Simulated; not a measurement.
# Th2Ge3 (P-6m2): exact exchange against the cheap answer, part 2 of 4

How far do hybrid functionals move Th2Ge3 (P-6m2) from its cheap description, and at what price?

DFT at several levels, plane waves, PAW.

## (3) HSE06 form (fraction 0.2)

File input.yaml:

```yaml
crystal:
  lattice:
    - [4.3081604847, 0.0, 0.0]
    - [-2.1540802423, 3.7309764233, 0.0]
    - [0.0, 0.0, 7.8998830116]
  atoms:
    - { symbol: Ge, position: [0.3333333333, 0.6666666667, 0.5] }
    - { symbol: Ge, position: [0.6666666667, 0.3333333333, 0.0] }
    - { symbol: Ge, position: [0.6666666667, 0.3333333333, 0.5] }
    - { symbol: Th, position: [0.0, 0.0, 0.2353687053] }
    - { symbol: Th, position: [0.0, 0.0, 0.7646312947] }
basis:
  ecutwfc: 420
  ecutrho_ratio: 4
kpoints:
  mp_grid: { grid: [6, 6, 2] }
hamiltonian:
  xc: { preset: hse06, exx: { coeff: 0.2, omega: 0.20787 } }
scf:
  occupations: { method: gaussian, width: 0.05 }
  n_extra_bands: 15
output:
  forces: true
  stress: true
  eigenvalues: true
  populations: true
  hubbard: { sites: [{ species: Th, l: f }] }
  dos: { projected: true, de: 0.02 }
  write_density: true
  write_potential: true
  elf: true
  volumetric_format: npy
```

Command:

```bash
> dft run input.yaml --threads 8 --pin off --max-ram 12288MiB --backend cpu --events-out ev --progress --plain --runs-dir out
```

Output:

```text
Warning: output.stress: scf.convergence.dr2_threshold = 1e-7 eV (the SCF's general default) is looser than the 5e-10 eV advised for a printed stress (1e-10 eV for each atom of the cell: 5). What an SCF threshold leaves in a stress goes as its square root, and in the free energy as the threshold itself, and one threshold admits the most on a small cell: of the crystals measured, under no hybrid functional and no lock of the moments, on runs that ended without the residual-converged pass, on stresses that held no estimate of that error, the worst erred by over 100 MPa in a component at 1e-7 eV an atom and by under 5 at 1e-10. Set scf.convergence.dr2_threshold to 5e-10 eV or tighter. The threshold is an SCF's pass mark: one that does not reach it within its budget of iterations ends unconverged, or closes short of it on a stop that the run arms, and scf.convergence.dr2_threshold's page says what that costs each kind of run
Warning: output.stress: scf.exx.energy_threshold = 1e-6 eV is looser than the 5e-8 eV advised for a stress under a hybrid functional (1e-8 eV for each atom of the cell: 5). Every SCF of the exchange loop can meet its threshold on dr2 while the loop round them stops early: no threshold on dr2 bounds what that leaves in the stress. Set scf.exx.energy_threshold to 5e-8 eV or tighter. The threshold is the loop's pass mark: a loop that does not reach it within its budget of cycles ends unconverged, and scf.exx.energy_threshold's page has the law
Warning: RAYON_NUM_THREADS=8 ignored (pool sized by the plan → 8); use --threads N
Th: projections on atomic orbitals take those of the free atom [Xe 4f14 5d10] 5f0 6s2 6p6 6d2 7s2, of charge +0.00 (hamiltonian.pseudopotentials.projection_atoms); the dataset's partial waves leave at most 9.8e-5 of an orbital's norm unspanned inside its sphere
scf.n_extra_bands = 15 over 33 filled bands (N_el = 66.0): the run solves 48 bands
Engine: dft, aarch64-unknown-linux-gnu
Pseudopotentials: kind: paw
Pseudopotential: Ge, paw, valence charge 14, recommended cutoff 420 eV (normal), Ge.paw
Pseudopotential: Th, paw, valence charge 12, recommended cutoff 420 eV (normal), Th.paw
Functional definition: unnamed
  parameter a_1 = 0.2
  parameter omega_1 = 0.20787/angstrom
  exchange = pbe_x + (-a_1)*pbe_x_sr(omega_1) + a_1*exact_x_sr(omega_1)
  correlation = pbe_c
Crystal: 5 atoms, lattice volume = 126.980 Å³
Basis set: ecut = 420 eV, 2409 PW (Γ), exchange–correlation on 60×60×108 points (8 copies of the dense FFT grid, shifted against one another)
Bands: 48, of which v1, the nominal top of the filled ones, is band 33 counted from 1 (32 counted from 0)
Symmetry: 12 space group operations
Space group: P-6m2 (ITA 187), of the structure as read, at distance tolerance 5.0e-5 Å
k-points: 14 of 72 (time reversal used)
Non-local potential: Ge, projectors of the file, l = 0: 2, l = 1: 2, l = 2: 3, l = 3: 1
Non-local potential: Th, projectors of the file, l = 0: 3, l = 1: 2, l = 2: 2, l = 3: 3
PAW form: soft (Blöchl's): semilocal exchange-correlation on the pseudo side does not see the compensation charge
PAW frozen core: Ge, regenerated for the run's functional, and the local potential with it (the file was generated under x = pbe(κ = 0.804, μ = 0.2195149727645171), c = pbe(β = 0.06672455060314922))
PAW frozen core: Th, regenerated for the run's functional, and the local potential with it (the file was generated under x = pbe(κ = 0.804, μ = 0.2195149727645171), c = pbe(β = 0.06672455060314922))
PAW one-centre angular grid: Ge, 590 points (default); XC on 64 Gauss nodes
PAW one-centre angular grid: Th, 590 points (default); XC on 64 Gauss nodes
Initial density: superposition of atomic densities (neutral atoms: chi_scale 0, normalization atom), corrected by the library's trained network
Initial wavefunctions: pseudopotential atomic-orbital guess
Functional: x = pbe(κ = 0.804, μ = 0.2195149727645171), c = pbe(β = 0.06672455060314922), warm-up for x = pbe(κ = 0.804, μ = 0.2195149727645171) + 0.2 (exact − pbe) at short range (hse, ω = 0.20787 Å⁻¹), c = pbe(β = 0.06672455060314922)
SCF iter   1: F=—  HF=-39354.894085 eV  |F-HF|=—  |Δ(HF+E_count)|=         —  Δρ=4.85e-3  dr2=9.63e-2  ethr=1.77e-3  ⟨swp⟩=5.1  Hψ=2786  notcnv=0
preconditioner: auto → Kerker (q_TF=auto, 2.446 Å⁻¹)  [metal: Δε(μ)=0.043 eV  Ē_g=18.190 eV  σ=0.050 eV  W_gap=0.39  n_scr=36 (ndim 8)  ℏωp=25.9 eV  f_vac=0.000  D(μ)=3.60/eV (n_scr^D=22)]
SCF iter   2: F=—  HF=-39354.889031 eV  |F-HF|=—  |Δ(HF+E_count)|=   5.05e-3  Δρ=3.07e-3  dr2=4.60e-2  ethr=1.46e-4  ⟨swp⟩=2.2  Hψ=1314  notcnv=0
iter 3 solved again at ethr=1.49e-6 eV; its pass at ethr=6.97e-5 eV (dr2=9.81e-4 eV) is discarded
SCF iter   3: F=—  HF=-39354.886470 eV  |F-HF|=—  |Δ(HF+E_count)|=   2.56e-3  Δρ=1.25e-3  dr2=1.04e-3  ethr=1.49e-6  ⟨swp⟩=4.4  Hψ=3276  notcnv=0
SCF iter   4: F=—  HF=-39354.885228 eV  |F-HF|=—  |Δ(HF+E_count)|=   1.24e-3  Δρ=5.20e-4  dr2=3.78e-4  ethr=1.49e-6  ⟨swp⟩=3.0  Hψ=1453  notcnv=0
SCF iter   5: F=—  HF=-39354.885206 eV  |F-HF|=—  |Δ(HF+E_count)|=   2.15e-5  Δρ=1.58e-4  dr2=1.47e-4  ethr=5.72e-7  ⟨swp⟩=4.8  Hψ=1319  notcnv=0
SCF iter   6: F=—  HF=-39354.885191 eV  |F-HF|=—  |Δ(HF+E_count)|=   1.55e-5  Δρ=6.15e-5  dr2=2.23e-5  ethr=2.22e-7  ⟨swp⟩=3.4  Hψ=1210  notcnv=0
SCF iter   7: F=—  HF=-39354.885190 eV  |F-HF|=—  |Δ(HF+E_count)|=   7.15e-7  Δρ=3.64e-5  dr2=3.05e-6  ethr=3.38e-8  ⟨swp⟩=4.0  Hψ=1360  notcnv=0
SCF iter   8: F=—  HF=-39354.885188 eV  |F-HF|=—  |Δ(HF+E_count)|=   1.46e-6  Δρ=1.24e-5  dr2=2.41e-7  ethr=4.62e-9  ⟨swp⟩=4.4  Hψ=1590  notcnv=0
SCF iter   9: F=—  HF=-39354.885188 eV  |F-HF|=—  |Δ(HF+E_count)|=   1.97e-8  Δρ=3.80e-6  dr2=6.89e-8  ethr=3.66e-10  ⟨swp⟩=4.1  Hψ=1501  notcnv=0
[... 3 lines left out ...]
SCF 1 converged in 12 iterations: F = -39354.885188 eV  dr2 = 1.85e-10
Initial density: handed on by an earlier stage of this run
Initial wavefunctions: those handed on with the density
Functional: x = pbe(κ = 0.804, μ = 0.2195149727645171) + 0.2 (exact − pbe) at short range (hse, ω = 0.20787 Å⁻¹), c = pbe(β = 0.06672455060314922)
Exchange kernel: α = 0.2000, screened, ω = 0.2079 Å⁻¹, Wigner–Seitz truncation, v(0) = 1042.3949 eV·Å³, q-mesh 6×6×2, nearest image of the exchange supercell L = 15.80 Å, pair-density grid 20×20×36, without the augmentation charges, whose exchange is taken in its separable form by FFT convolution over the k-point mesh (sized by the pseudopotential files, 25×25×54 at the most), smooth part of the exact exchange by density-matrix convolution
Frozen-core exchange: fock
[... 2 lines left out ...]
eigensolver tolerance schedule calibrated: the retry pair's looser diagonalisation under-reported the residual by θ = 0.49 (0.17/decade); ethr = c·dr2/N_el runs at the constant in force after the calibration composes with the one it found (an armed cap, an earlier calibration), c = 3.5e-2
preconditioner: auto → Kerker (q_TF=auto, 2.446 Å⁻¹)  [metal: Δε(μ)=0.068 eV  Ē_g=7.229 eV  σ=0.050 eV  W_gap=0.49  n_scr=36 (ndim 8)  ℏωp=14.7 eV  f_vac=0.000  D(μ)=2.73/eV (n_scr^D=22)]
[... 5 lines left out ...]
SCF iter   7: F=—  HF=-39360.885336 eV  |F-HF|=—  |Δ(HF+E_count)|=   3.41e-4  Δρ=1.25e-4  dr2=4.37e-5  ethr=2.95e-8  ⟨swp⟩=5.5  Hψ=2387  notcnv=0
SCF iter   8: F=-39360.885321 eV  HF=-39360.885325 eV  |F-HF|=3.70e-6  |Δ(HF+E_count)|=   1.15e-5  Δρ=3.60e-5  dr2=4.70e-6  ethr=2.17e-8  ⟨swp⟩=4.9  Hψ=1679  notcnv=0
SCF 2 stopped early in 8 iterations: F = -39360.885321 eV  dr2 = 4.70e-6
  Residual-converged pass: ⟨swp⟩=4.0  Hψ=1811  notcnv=0  max |occ|·‖R‖ = 6.6e-6 eV (tolerance 6.7e-6 eV)  dr2=4.68e-6  dr2_onsite=2.94e-6  max |Δocc| = 4.6e-8
hybrid outer 1: dexx = +1.915e-2 eV, tail = 4.96e-5 eV
Exchange kernel: α = 0.2000, screened, ω = 0.2079 Å⁻¹, Wigner–Seitz truncation, v(0) = 1042.3949 eV·Å³, q-mesh 6×6×2, nearest image of the exchange supercell L = 15.80 Å, pair-density grid 20×20×36, without the augmentation charges, whose exchange is taken in its separable form by FFT convolution over the k-point mesh (sized by the pseudopotential files, 25×25×54 at the most), smooth part of the exact exchange by density-matrix convolution
Frozen-core exchange: fock
SCF iter   1: F=—  HF=-39360.885641 eV  |F-HF|=—  |Δ(HF+E_count)|=         —  Δρ=6.26e-5  dr2=5.74e-6  ethr=3.76e-7  ⟨swp⟩=7.6  Hψ=2002  notcnv=0
preconditioner: auto → none  [insulator: Δε(μ)=0.062 eV  Ē_g=6.934 eV  σ=0.050 eV  W_gap=0.54  n_scr=36 (ndim 8)  ℏωp=14.7 eV  f_vac=0.000  D(μ)=3.90/eV (n_scr^D=34)]
SCF iter   2: F=—  HF=-39360.885640 eV  |F-HF|=—  |Δ(HF+E_count)|=   5.51e-7  Δρ=1.32e-5  dr2=1.40e-6  ethr=6.90e-9  ⟨swp⟩=4.1  Hψ=1722  notcnv=0
SCF iter   3: F=—  HF=-39360.885641 eV  |F-HF|=—  |Δ(HF+E_count)|=   1.12e-6  Δρ=1.25e-5  dr2=4.40e-7  ethr=1.79e-9  ⟨swp⟩=6.5  Hψ=1588  notcnv=0  defer=3
SCF iter   4: F=—  HF=-39360.885641 eV  |F-HF|=—  |Δ(HF+E_count)|=   5.16e-8  Δρ=3.72e-6  dr2=7.77e-8  ethr=5.59e-10  ⟨swp⟩=4.4  Hψ=1379  notcnv=0  defer=2
SCF iter   5: F=—  HF=-39360.885641 eV  |F-HF|=—  |Δ(HF+E_count)|=   1.39e-7  Δρ=4.26e-6  dr2=1.12e-7  ethr=4.76e-11  ⟨swp⟩=7.0  Hψ=2071  notcnv=0  defer=3
SCF iter   6: F=—  HF=-39360.885641 eV  |F-HF|=—  |Δ(HF+E_count)|=   9.42e-9  Δρ=1.57e-6  dr2=3.94e-9  ethr=4.76e-11  ⟨swp⟩=6.9  Hψ=1686  notcnv=0  defer=14
SCF iter   7: F=—  HF=-39360.885641 eV  |F-HF|=—  |Δ(HF+E_count)|=  4.80e-10  Δρ=6.88e-7  dr2=3.05e-9  ethr=5.42e-12  ⟨swp⟩=6.4  Hψ=1917  notcnv=0  defer=14
SCF iter   8: F=-39360.885641 eV  HF=-39360.885641 eV  |F-HF|=2.91e-11  |Δ(HF+E_count)|=  5.17e-10  Δρ=2.43e-7  dr2=5.52e-11  ethr=4.49e-12  ⟨swp⟩=5.4  Hψ=1324  notcnv=0  defer=20
SCF 3 converged in 8 iterations: F = -39360.885641 eV  dr2 = 5.52e-11
  Residual-converged pass: ⟨swp⟩=4.0  Hψ=1683  notcnv=0  max |occ|·‖R‖ = 2.7e-7 eV (tolerance 2.7e-7 eV)  dr2=4.89e-11  dr2_onsite=4.93e-11  max |Δocc| = 3.1e-12
hybrid outer 2: dexx = +1.842e-6 eV, tail = 1.25e-8 eV, Δε = 3.58e-3 eV (about 7.31e-5 eV left of the loop's levels), ΔF = 3.71e-3 eV/Å (tail 4.07e-4)
hybrid SCF converged: 2 outer / 16 inner (+12 warm-up), last move |dexx| = 1.84e-6 eV, tail = 1.25e-8 eV
Stability not checked: this state was not tested for a lower state beside it, because the functional holds exact exchange (a hybrid, or Hartree-Fock), whose exchange loop this test does not read (fock_operator; see scf.lower_state_search)
Free energy (F): -39360.885642 eV
Frozen-core exchange: fock
Harris-Foulkes:  -39360.885642 eV  (|F-HF|=2.91e-11)
Internal energy: -39360.880767 eV  (E = F + TS)
E sigma→0 (E₀):  -39360.883204 eV
Entropy (-TS):   -0.004875 eV (-0.975 meV/atom)
Fermi energy:    12.628198 eV
--- Per-component energies (eV) ---
  E_band       = -454.866649
  E_kinetic    = 779.390652
  E_local      = -8379.773781  (includes V_loc(G=0)·N_el)
  E_nonlocal   = 1566.228501
  E_hartree    = 3638.845739
  E_xc         = -840.789408
  E_vxc        = -463.991645  (∫ρ·V_xc dr)
  E_exx        = -166.433901  (= α·E_x^exact, valence–valence)
  E_paw        = -30156.909897  (= ΣΔE_a)
  E_vpaw       = -901.545497  (= ΣTr[D̂ρ^β])
  E_aug_tail   = 0.000932  (compensation charges beyond the density's cutoff)
  E_ewald      = -5800.173736
  E_core_change = -1.265867  (= ΣΔE_core)
  E_smearing   = -0.004875  (= −TS)
  E_closure    = -0.000000  (closes the sum)
  Σ components = -39360.885642   (vs F -39360.885642, Δ=0.00e0)
--- Forces (eV/Å), atoms counted from 1 ---
  atom   1  Ge     0.00000000     0.00000000     0.00000000
  atom   2  Ge    -0.00000000     0.00000000     0.00000000
  atom   3  Ge     0.00000000    -0.00000000     0.00000000
  atom   4  Th     0.00000000    -0.00000000     0.06351785
  atom   5  Th     0.00000000    -0.00000000    -0.06351785
  max |Σ_I F_I| component: 1.57e-16 eV/Å
--- Stress (GPa, compression-positive) ---
       -1.281105      -0.000000       0.000000
       -0.000000      -1.281105       0.000000
        0.000000       0.000000       0.108385
  P = ⅓ Tr σ = -0.8179 GPa (-8.179 kbar)
--- Band table (eV; the first three rows and the last of 14) ---
  k-point 0: bands = ["-29.5322", "-29.4996", "-14.7628", "-14.7628", "-14.6743", "-14.6561", "-14.6561", "-14.6426", "-14.6426", "-14.5473", "-14.5473", "-14.4871", "-13.1350", "-13.1350", "-13.1242", "-13.1242", "-13.1228", "-7.0921", "-6.3143", "-6.3143", "-6.2266", "-6.2266", "-6.2065", "-0.1716", "4.3513", "7.0420", "9.2746", "9.2746", "9.4022", "11.2927", "11.4490", "11.4490", "12.0604", "12.6925", "12.6925", "13.5982", "13.5982", "14.0020", "14.8248", "14.8878", "14.8878", "15.1223", "15.4593", "15.4593", "15.8463", "15.8463", "16.1138", "16.1316"]
  k-point 1: bands = ["-29.5255", "-29.5064", "-14.7628", "-14.7628", "-14.6743", "-14.6561", "-14.6561", "-14.6426", "-14.6426", "-14.5473", "-14.5473", "-14.4871", "-13.1350", "-13.1350", "-13.1242", "-13.1242", "-13.1228", "-6.7659", "-6.6012", "-6.2866", "-6.2866", "-6.2550", "-6.2550", "0.0326", "3.8268", "8.4844", "9.2811", "9.3267", "9.3267", "9.8069", "11.5681", "11.5681", "12.2923", "12.2923", "13.1601", "13.6227", "13.7108", "13.9909", "13.9909", "14.9783", "14.9783", "14.9914", "14.9914", "15.4409", "15.8423", "15.8423", "16.1197", "16.1256"]
  k-point 2: bands = ["-29.5280", "-29.4956", "-14.7888", "-14.7836", "-14.6893", "-14.6598", "-14.6521", "-14.6135", "-14.6017", "-14.5521", "-14.5440", "-14.4903", "-13.1354", "-13.1350", "-13.1244", "-13.1231", "-13.1220", "-7.0385", "-6.4666", "-6.3453", "-6.3446", "-6.2482", "-6.1823", "0.1476", "4.3457", "6.7179", "7.5630", "8.8878", "10.7455", "11.3392", "11.3576", "11.4353", "11.8727", "12.7469", "13.4852", "13.5024", "13.9643", "14.4437", "14.9342", "15.0458", "15.0814", "15.2935", "15.4379", "15.5956", "15.8454", "15.8792", "16.0879", "16.1966"]
  k-point 13: bands = ["-29.5068", "-29.4881", "-14.8800", "-14.7686", "-14.7324", "-14.6743", "-14.6130", "-14.5946", "-14.5300", "-14.5298", "-14.5251", "-14.5139", "-13.1376", "-13.1342", "-13.1223", "-13.1208", "-13.1207", "-6.6583", "-6.6289", "-6.6077", "-6.6007", "-6.5849", "-6.3648", "2.4631", "2.4828", "4.7342", "7.1573", "9.7242", "10.1327", "10.4794", "10.7896", "10.8475", "12.8923", "14.2361", "14.4313", "14.4742", "14.8744", "15.2054", "15.4003", "15.4193", "15.4942", "15.6122", "15.6832", "15.8515", "15.9043", "15.9786", "16.1677", "16.8042"]
--- Löwdin populations: 5 sites ---
  site symbol       q [e]
     0     Ge     14.1300
     1     Ge     14.4765
     2     Ge     14.0748
     3     Th     11.5958
     4     Th     11.5958
  spilling = 0.001924 (of n_electrons = 66.000000)
--- Occupation matrices: 2 shells (Löwdin-built; ε = 2.00e-2, provisional) ---
  Th3 f_5F: site group C3v (3m)
  Th3 f_5F -      Tr n = 0.2040  λ = 0.015 0.016 0.029 0.029 0.033 0.041 0.041  [7× z3 0.14 E(0.57)]
  Th4 f_5F: site group C3v (3m)
  Th4 f_5F -      Tr n = 0.2040  λ = 0.015 0.016 0.029 0.029 0.033 0.041 0.041  [7× z3 0.14 E(0.57)]
  Tr n, λ and their labels are of the run-group-symmetrised matrices; stabiliser: 24 of 24 elements of G0×{1,Θ} (closed), max defect 2.5e-16 at τ = 4.2e-3
```

Wall time 29 s (8 threads of Arm Neoverse V1, shared host); peak memory 2.5 GiB.

In short: volume 25.396 Å³/atom, pressure -0.82 GPa, a metal on this mesh.

Counts of states by energy window, in eV from the Fermi level:

| from | to | total | Th 5f | Th 6d | Ge 4p |
| --- | --- | --- | --- | --- | --- |
| -7 | -6 | 0.26 | 0.01 | 0.03 | 0.09 |
| -6 | -5 | 0.61 | 0.01 | 0.07 | 0.39 |
| -5 | -4 | 1.59 | 0.04 | 0.24 | 1.13 |
| -4 | -3 | 1.91 | 0.04 | 0.48 | 1.13 |
| -3 | -2 | 3.26 | 0.08 | 1.25 | 1.58 |
| -2 | -1 | 3.29 | 0.18 | 1.33 | 1.42 |
| -1 | 0 | 3.45 | 0.38 | 1.31 | 1.46 |
| 0 | 1 | 1.84 | 0.42 | 0.70 | 0.49 |
| 1 | 2 | 4.69 | 1.70 | 1.98 | 0.48 |
| 2 | 3 | 10.63 | 7.97 | 1.65 | 0.43 |

Below -7 eV the file holds 3.5 more states, down to its end at -10 eV.

Density in a lattice plane of the grid's cell (edges 4.31 and 7.90 Å, at 0.333 of the third edge), which holds Ge.

Ten even steps from '0' (0.08 e/Å³) to '9' (44.01 e/Å³):
```
00000000011000
00000000000000
00000000000000
00000000000000
00000000000000
00000000000000
00000000000000
00000000000000
00000000011000
00000000297100
00000000011000
00000000000000
00000000000000
00000000000000
00000000000000
00000000000000
00000000000000
00000000000000
00000000011000
00000000297100
```
Columns run along the first of these edges and rows up along the second, over one cell in 14 and 20 even steps from the bottom left corner. Atoms in the plane (fractional): Ge at (0.67, 0.00), Ge at (0.67, 0.50).

ELF in the same plane.

Ten even steps from ' ' (0.05) to '@' (0.65):
```
%%==..::++@@%%++::    --**@@
++..    ::**@@%%**++++**%%%%
::........::**@@@@@@@@@@%%==
..--++==::..::==**####**--..
::==****--....::--====--....
..::----::....--**####++::..
::..::....::==%%@@@@@@@@**--
==------==++####**++****##**
****++++**##**++::    --++##
##********##**==  ..  ..++**
****++++**##**++::    --++##
==------==++####**++****##**
::..::....::==%%@@@@@@@@**--
..::----::....--**####++::..
::==****--....::--====--....
..--++==::..::==**####**--..
::........::**@@@@@@@@@@%%==
++..    ::**@@%%**++++**%%%%
%%==..::++@@%%++::    --**@@
@@**----##@@##==      ..++%%
```
Columns run along the first of these edges and rows up along the second, over one cell in 14 and 20 even steps from the bottom left corner. Atoms in the plane (fractional): Ge at (0.67, 0.00), Ge at (0.67, 0.50).

Both are smooth fields of the valence electrons: close to the nuclei they are not physical.

Outside the cores ELF peaks at 0.77 beside Ge, off the lines to its neighbours, 1.4 Å from Ge; 0.53 on the Ge–Ge line, 1.3 Å from Ge.

ELF in the plane through atom 2 (Ge) and two of its nearest Th neighbours, 7.2 Å on a side, that atom in the middle and its first bond to the right.

Values, 10 rows by 13 columns:
```
0.36 0.13 0.36 0.61 0.24 0.80 0.50 0.78 0.46 0.22 0.41 0.16 0.10
0.30 0.02 0.27 0.62 0.33 0.80 0.08 0.60 0.60 0.26 0.53 0.22 0.15
0.62 0.54 0.59 0.51 0.15 0.27 0.61 0.43 0.12 0.21 0.48 0.53 0.43
0.17 0.30 0.18 0.16 0.45 0.64 0.60 0.60 0.44 0.12 0.23 0.44 0.30
0.21 0.21 0.11 0.31 0.60 0.32 0.07 0.33 0.59 0.27 0.80 0.26 0.74
0.66 0.41 0.14 0.29 0.63 0.34 0.06 0.33 0.61 0.30 0.81 0.26 0.74
0.50 0.19 0.25 0.21 0.25 0.61 0.59 0.61 0.45 0.16 0.23 0.47 0.29
0.24 0.22 0.66 0.65 0.21 0.14 0.24 0.14 0.15 0.49 0.65 0.57 0.62
0.24 0.17 0.30 0.27 0.19 0.27 0.24 0.13 0.34 0.58 0.27 0.02 0.30
0.20 0.26 0.26 0.35 0.56 0.67 0.39 0.12 0.25 0.62 0.37 0.13 0.37
```
Atoms in the plane (Å from the middle): Ge (-3.0, 3.1), Ge (3.4, 3.2), Th (0.1, 3.1), Ge (0.0, 0.0), Th (3.1, 0.0), Ge (3.0, -3.1).

(Part 2 of 4 ends here.)
